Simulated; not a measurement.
**CH₉BOSi₂: reading failed and doubtful runs**

4 inputs were typed for CH₉BOSi₂. Each is run as it stands; the log then has to tell whether the result can be used.

Method: the settings change from run to run; program: unnamed code, Gaussian basis.

### 1 The molecule

An earlier PBE0-D4 in a triple-zeta def2 set relaxation fixed the geometry.

SMILES `BOC([SiH3])[SiH3]`, 14 atoms, charge 0, spin multiplicity 1.

Atoms are counted from 1 here; the program's logs count them from 0.

Bond lengths: B1–O2 1.342 Å, B1–H6 1.196 Å, B1–H7 1.203 Å, O2–C3 1.436 Å, C3–Si4 1.893 Å, C3–Si5 1.893 Å, C3–H8 1.100 Å, Si4–H9 1.486 Å, Si4–H10 1.487 Å, Si4–H11 1.484 Å, Si5–H12 1.486 Å, Si5–H13 1.487 Å, Si5–H14 1.484 Å. Angles: O2–B1–H6 116.6°, O2–B1–H7 120.1°, H6–B1–H7 123.3°, B1–O2–C3 122.3°, O2–C3–Si4 108.7°, O2–C3–Si5 108.7°, O2–C3–H8 109.9°, Si4–C3–Si5 113.7°, Si4–C3–H8 107.9°, Si5–C3–H8 107.9°, C3–Si4–H9 109.4°, C3–Si4–H10 108.6°, C3–Si4–H11 110.1°, H9–Si4–H10 109.7°, H9–Si4–H11 109.5°, H10–Si4–H11 109.6°, C3–Si5–H12 109.4°, C3–Si5–H13 108.5° and more.

### 2 Try 1

Input file in.yaml:

```yaml
crystal:
  periodic: [false, false, false]
  atoms:
    - {symbol: B, position_ang: [-4.725839, 0.923400, 2.097423]}
    - {symbol: O, position_ang: [-2.790535, -0.358146, 0.273335]}
    - {symbol: C, position_ang: [0.289790, 0.345150, 0.313168]}
    - {symbol: Si, position_ang: [1.336218, 1.954958, -3.381309]}
    - {symbol: Si, position_ang: [2.427237, -3.085738, 1.311196]}
    - {symbol: H, position_ang: [-7.235638, 0.169712, 1.871173]}
    - {symbol: H, position_ang: [-3.904215, 2.731252, 3.846428]}
    - {symbol: H, position_ang: [0.731353, 2.016778, 2.006463]}
    - {symbol: H, position_ang: [-0.487476, 4.605047, -3.966063]}
    - {symbol: H, position_ang: [4.498637, 2.787079, -3.296089]}
    - {symbol: H, position_ang: [0.848642, -0.248817, -5.741626]}
    - {symbol: H, position_ang: [1.409326, -4.192114, 4.214711]}
    - {symbol: H, position_ang: [5.604040, -2.322425, 1.471644]}
    - {symbol: H, position_ang: [1.969859, -5.390374, -0.957095]}
basis:
  gaussian: {orbitals: pcseg-2}
total_charge: 1
magnetization: {spin_polarized: true, initial_magnetization: 1}
hamiltonian: {xc: {name: B2GP-PLYP}, pseudopotentials: {relativity: scalar}}
```

Run with:

```console
dft run in.yaml --threads 4 --pin off --events-out ev --progress --plain --max-ram 10444MiB
```

The program printed:

```text
Functional definition: B2GP-PLYP
  name "B2GP-PLYP"
  cite "Karton, Tarnopolsky, Lamère, Schatz & Martin, J. Phys. Chem. A 112, 12868 (2008) doi:10.1021/jp801805p"
  cite "Becke, Phys. Rev. A 38, 3098 (1988) doi:10.1103/PhysRevA.38.3098"
  cite "Lee, Yang & Parr, Phys. Rev. B 37, 785 (1988) doi:10.1103/PhysRevB.37.785"
  parameter a = 0.65
  parameter c = 0.36
  exchange = (1 - a)*b88_x + a*exact_x
  correlation = (1 - c)*lyp_c + c*(mp2_os + mp2_ss)
1564 factors; integrals over basis functions are off by at most 1.7e-3 eV
mean field evaluation 1: about -19574.5082 eV, gradient 6.7e1 eV
mean field evaluation 2: about -19574.4993 eV, gradient 6.7e1 eV
mean field evaluation 4: about -19231.1335 eV, gradient 1.4e2 eV
mean field evaluation 8: about -19607.9482 eV, gradient 8.6e0 eV
mean field evaluation 16: about -19623.4226 eV, gradient 3.9e-2 eV
mean field evaluation 32: about -19623.4326 eV, gradient 1.5e-2 eV
mean field evaluation 64: about -19603.1344 eV, gradient 2.6e1 eV
Error: SIGTERM received: run cancelled behind 79 evaluations of the mean field
```

Run time: 91 s. Hardware: 4 threads of Arm Neoverse V2, shared host.

Diagnosis: Time ran out. The geometry is stretched to more than twice its size. The shortest distance is 2.42 Å (C3–H8), against 1.10 Å in the relaxed molecule. It also asks for charge 1 and multiplicity 2, another species or state than the molecule above. Cure: use the relaxed coordinates, and set charge and spin to those of the species named.

### 3 Try 2

Input file in.yaml:

```yaml
crystal:
  periodic: [false, false, false]
  atoms:
    - {symbol: B, position_ang: [-1.288865, 0.293809, 0.572024]}
    - {symbol: O, position_ang: [-0.887898, -0.113956, 0.074546]}
    - {symbol: C, position_ang: [0.092206, 0.094132, 0.099644]}
    - {symbol: Si, position_ang: [0.364423, 0.533170, -0.922175]}
    - {symbol: Si, position_ang: [0.661974, -0.981826, 0.417199]}
    - {symbol: H, position_ang: [-2.302248, 0.046285, 0.510320]}
    - {symbol: H, position_ang: [-1.242250, 0.869035, 1.223864]}
    - {symbol: H, position_ang: [0.199460, 0.641702, 0.547217]}
    - {symbol: H, position_ang: [-0.132948, 1.465242, -1.081654]}
    - {symbol: H, position_ang: [1.431384, 0.760112, -0.898933]}
    - {symbol: H, position_ang: [0.270022, -0.067859, -1.565898]}
    - {symbol: H, position_ang: [0.448422, -1.143304, 1.341044]}
    - {symbol: H, position_ang: [1.528374, -0.633389, 0.468250]}
    - {symbol: H, position_ang: [0.626773, -1.715119, -0.261026]}
basis:
  gaussian: {orbitals: x2c-TZVPPall, nuclear_model: gaussian, point_charges: [{charge: 1.00, position_ang: [6.682, -0.226, -0.268]}]}
hamiltonian: {xc: {name: LC-wPBE}}
```

Launched as before.

The program printed, cut to the lines that bear on the results:

```text
Functional definition: LC-wPBE
  name "LC-wPBE"
  cite "Vydrov & Scuseria, J. Chem. Phys. 125, 234109 (2006) doi:10.1063/1.2409292"
  cite "Heyd & Scuseria, J. Chem. Phys. 120, 7274 (2004) doi:10.1063/1.1668634"
  cite "Ernzerhof & Perdew, J. Chem. Phys. 109, 3313 (1998) doi:10.1063/1.476928"
  cite "Perdew, Burke & Ernzerhof, Phys. Rev. Lett. 77, 3865 (1996) doi:10.1103/PhysRevLett.77.3865"
  parent pbe
[...]
1636 factors; their error is unknown
565 factors; integrals over basis functions are off by at most 1.3e-5 eV
[...]
mean field -19576.28379752 eV, -719.4151602770 hartree, gradient 4.8e-5 eV, S^2 0.000000; 0 other end points of the search recorded, 0 dependent functions left out
reference -19576.28379752 eV, -719.4151602773 hartree; 28, 28 occupied and 275, 275 virtual orbitals, 1636 factors
Total energy: -19576.28379752 eV, -719.4151602773 hartree
Relativity: scalar
```

It took 4.3 s on 4 threads of Arm Neoverse V2, shared host; peak memory 0.79 GiB.

**Diagnosis.** It ended without an error, which proves nothing about the input. The geometry is squeezed well below its size. The shortest distance is 0.72 Å (C3–H8), against 1.10 Å in the relaxed molecule. Its energy is no property of the relaxed molecule. Fix: use the relaxed coordinates, and remove the point charge.

### 4 Try 3

Input file in.yaml:

```yaml
crystal:
  periodic: [false, false, false]
  atoms:
    - {symbol: B, position_ang: [-2.148109, 0.419727, 0.953374]}
    - {symbol: O, position_ang: [-1.268425, -0.162794, 0.124243]}
    - {symbol: C, position_ang: [0.131723, 0.156886, 0.142349]}
    - {symbol: Si, position_ang: [0.607372, 0.888617, -1.536959]}
    - {symbol: Si, position_ang: [1.103289, -1.402608, 0.595998]}
    - {symbol: H, position_ang: [-3.288926, 0.077142, 0.850533]}
    - {symbol: H, position_ang: [-1.774643, 1.241478, 1.748376]}
    - {symbol: H, position_ang: [0.332433, 0.916717, 0.912029]}
    - {symbol: H, position_ang: [-0.221580, 2.093203, -1.802756]}
    - {symbol: H, position_ang: [2.044835, 1.266854, -1.498222]}
    - {symbol: H, position_ang: [0.385746, -0.113099, -2.609830]}
    - {symbol: H, position_ang: [0.640603, -1.905507, 1.915778]}
    - {symbol: H, position_ang: [2.547291, -1.055648, 0.668929]}
    - {symbol: H, position_ang: [0.895390, -2.450170, -0.435043]}
basis:
  gaussian: {orbitals: def2-SVP, final_grid: {core_spheres: 5, valence_spheres: 4, degree: 11}}
magnetization: {spin_polarized: true, initial_magnetization: 0}
hamiltonian: {xc: {name: PBE1PBE}}
accuracy: high
```

Launched as before.

The program printed:

```text
Error: YAML parse error: error: line 21 column 19: hamiltonian.xc: no functional is named "PBE1PBE"; the names, which are not case-sensitive, are SVWN5, SPW92, PBE, PBE0, PBEsol, revPBE, revPBE0, RPBE, rPW86-PBE, HSE06, wPBEh, LC-wPBE, HISS, HF, BLYP, B3LYP, B3LYP5, BHLYP, CAM-B3LYP, r2SCAN, r2SCANh, r2SCAN0, r2SCAN50, B97, wB97, wB97X, wB97X-V, B97M-V, wB97M-V, B2PLYP, B2GP-PLYP, PBE0-DH, PBE-QIDH
  --> <input>:21:19
   |
19 |   gaussian: {orbitals: def2-SVP, final_grid: {core_spheres: 5, valence_spheres: 4, …
20 | magnetization: {spin_polarized: true, initial_magnetization: 0}
21 | hamiltonian: {xc: {name: PBE1PBE}}
   |                   ^ hamiltonian.xc: no functional is named "PBE1PBE"; the names, which are not case-sensitive, are SVWN5, SPW92, PBE, PBE0, PBEsol, revPBE, revPBE0, RPBE, rPW86-PBE, HSE06, wPBEh, LC-wPBE, HISS, HF, BLYP, B3LYP, B3LYP5, BHLYP, CAM-B3LYP, r2SCAN, r2SCANh, r2SCAN0, r2SCAN50, B97, wB97, wB97X, wB97X-V, B97M-V, wB97M-V, B2PLYP, B2GP-PLYP, PBE0-DH, PBE-QIDH
22 | accuracy: high
   |
```

Wall time 0.05 s (4 threads of Arm Neoverse V2, shared host).

**Diagnosis.** The program refused the input. The method's name isn't one that the program takes here. To mend it, name a functional that the program knows.

### 5 Try 4

Input file in.yaml:

```yaml
crystal:
  periodic: [false, false, false]
  atoms:
    - {symbol: B, position_ang: [-2.148109, 0.419727, 0.953374]}
    - {symbol: O, position_ang: [-1.268425, -0.162794, 0.124243]}
    - {symbol: C, position_ang: [0.131723, 0.156886, 0.142349]}
    - {symbol: Si, position_ang: [0.607372, 0.888617, -1.536959]}
    - {symbol: Si, position_ang: [1.103289, -1.402608, 0.595998]}
    - {symbol: H, position_ang: [-3.288926, 0.077142, 0.850533]}
    - {symbol: H, position_ang: [-1.774643, 1.241478, 1.748376]}
    - {symbol: H, position_ang: [0.332433, 0.916717, 0.912029]}
    - {symbol: H, position_ang: [-0.221580, 2.093203, -1.802756]}
    - {symbol: H, position_ang: [2.044835, 1.266854, -1.498222]}
    - {symbol: H, position_ang: [0.385746, -0.113099, -2.609830]}
    - {symbol: H, position_ang: [0.640603, -1.905507, 1.915778]}
    - {symbol: H, position_ang: [2.547291, -1.055648, 0.668929]}
    - {symbol: H, position_ang: [0.895390, -2.450170, -0.435043]}
basis:
  gaussian: {orbitals: "6-31G*"}
hamiltonian: {xc: {name: r2SCAN}}
correlation: {method: rpa}
md: {timestep: 0.5 fs, n_steps: 20, ensemble: nvt_langevin, temperature: 1000, initial_velocities: maxwell_boltzmann, friction: 0.01, seed: 434}
```

The command is unchanged.

The program printed:

```text
Error: forces are implemented only for Hartree–Fock and Kohn–Sham states of molecules, for MP2, coupled cluster and FCI on these and for active spaces without a correction or with SC-NEVPT2: ask for no forces
```

Run time: 0.05 s. Hardware: 4 threads of Arm Neoverse V2, shared host.

What is wrong: Refused before any calculation. The last message tells what the program can't do with this input.

### 6 How the tries ended

```csv
try,level,ended,cause,time
1,B2GP-PLYP/pcseg-2,timeout,the geometry is stretched to more than twice its size,91 s
2,LC-wPBE/x2c-TZVPPall,converged,the geometry is squeezed well below its size,4.3 s
3,PBE1PBE/def2-SVP,refused,the method's name isn't one that the program takes here,0.05 s
4,RPA/6-31G*,refused,see the message,0.05 s
```

1 timeout, 1 converged, 2 refused. A refusal costs next to no computing time. The dangerous case is the input that converges on a wrong geometry, charge, spin, basis or grid: often only a look at the input shows it.
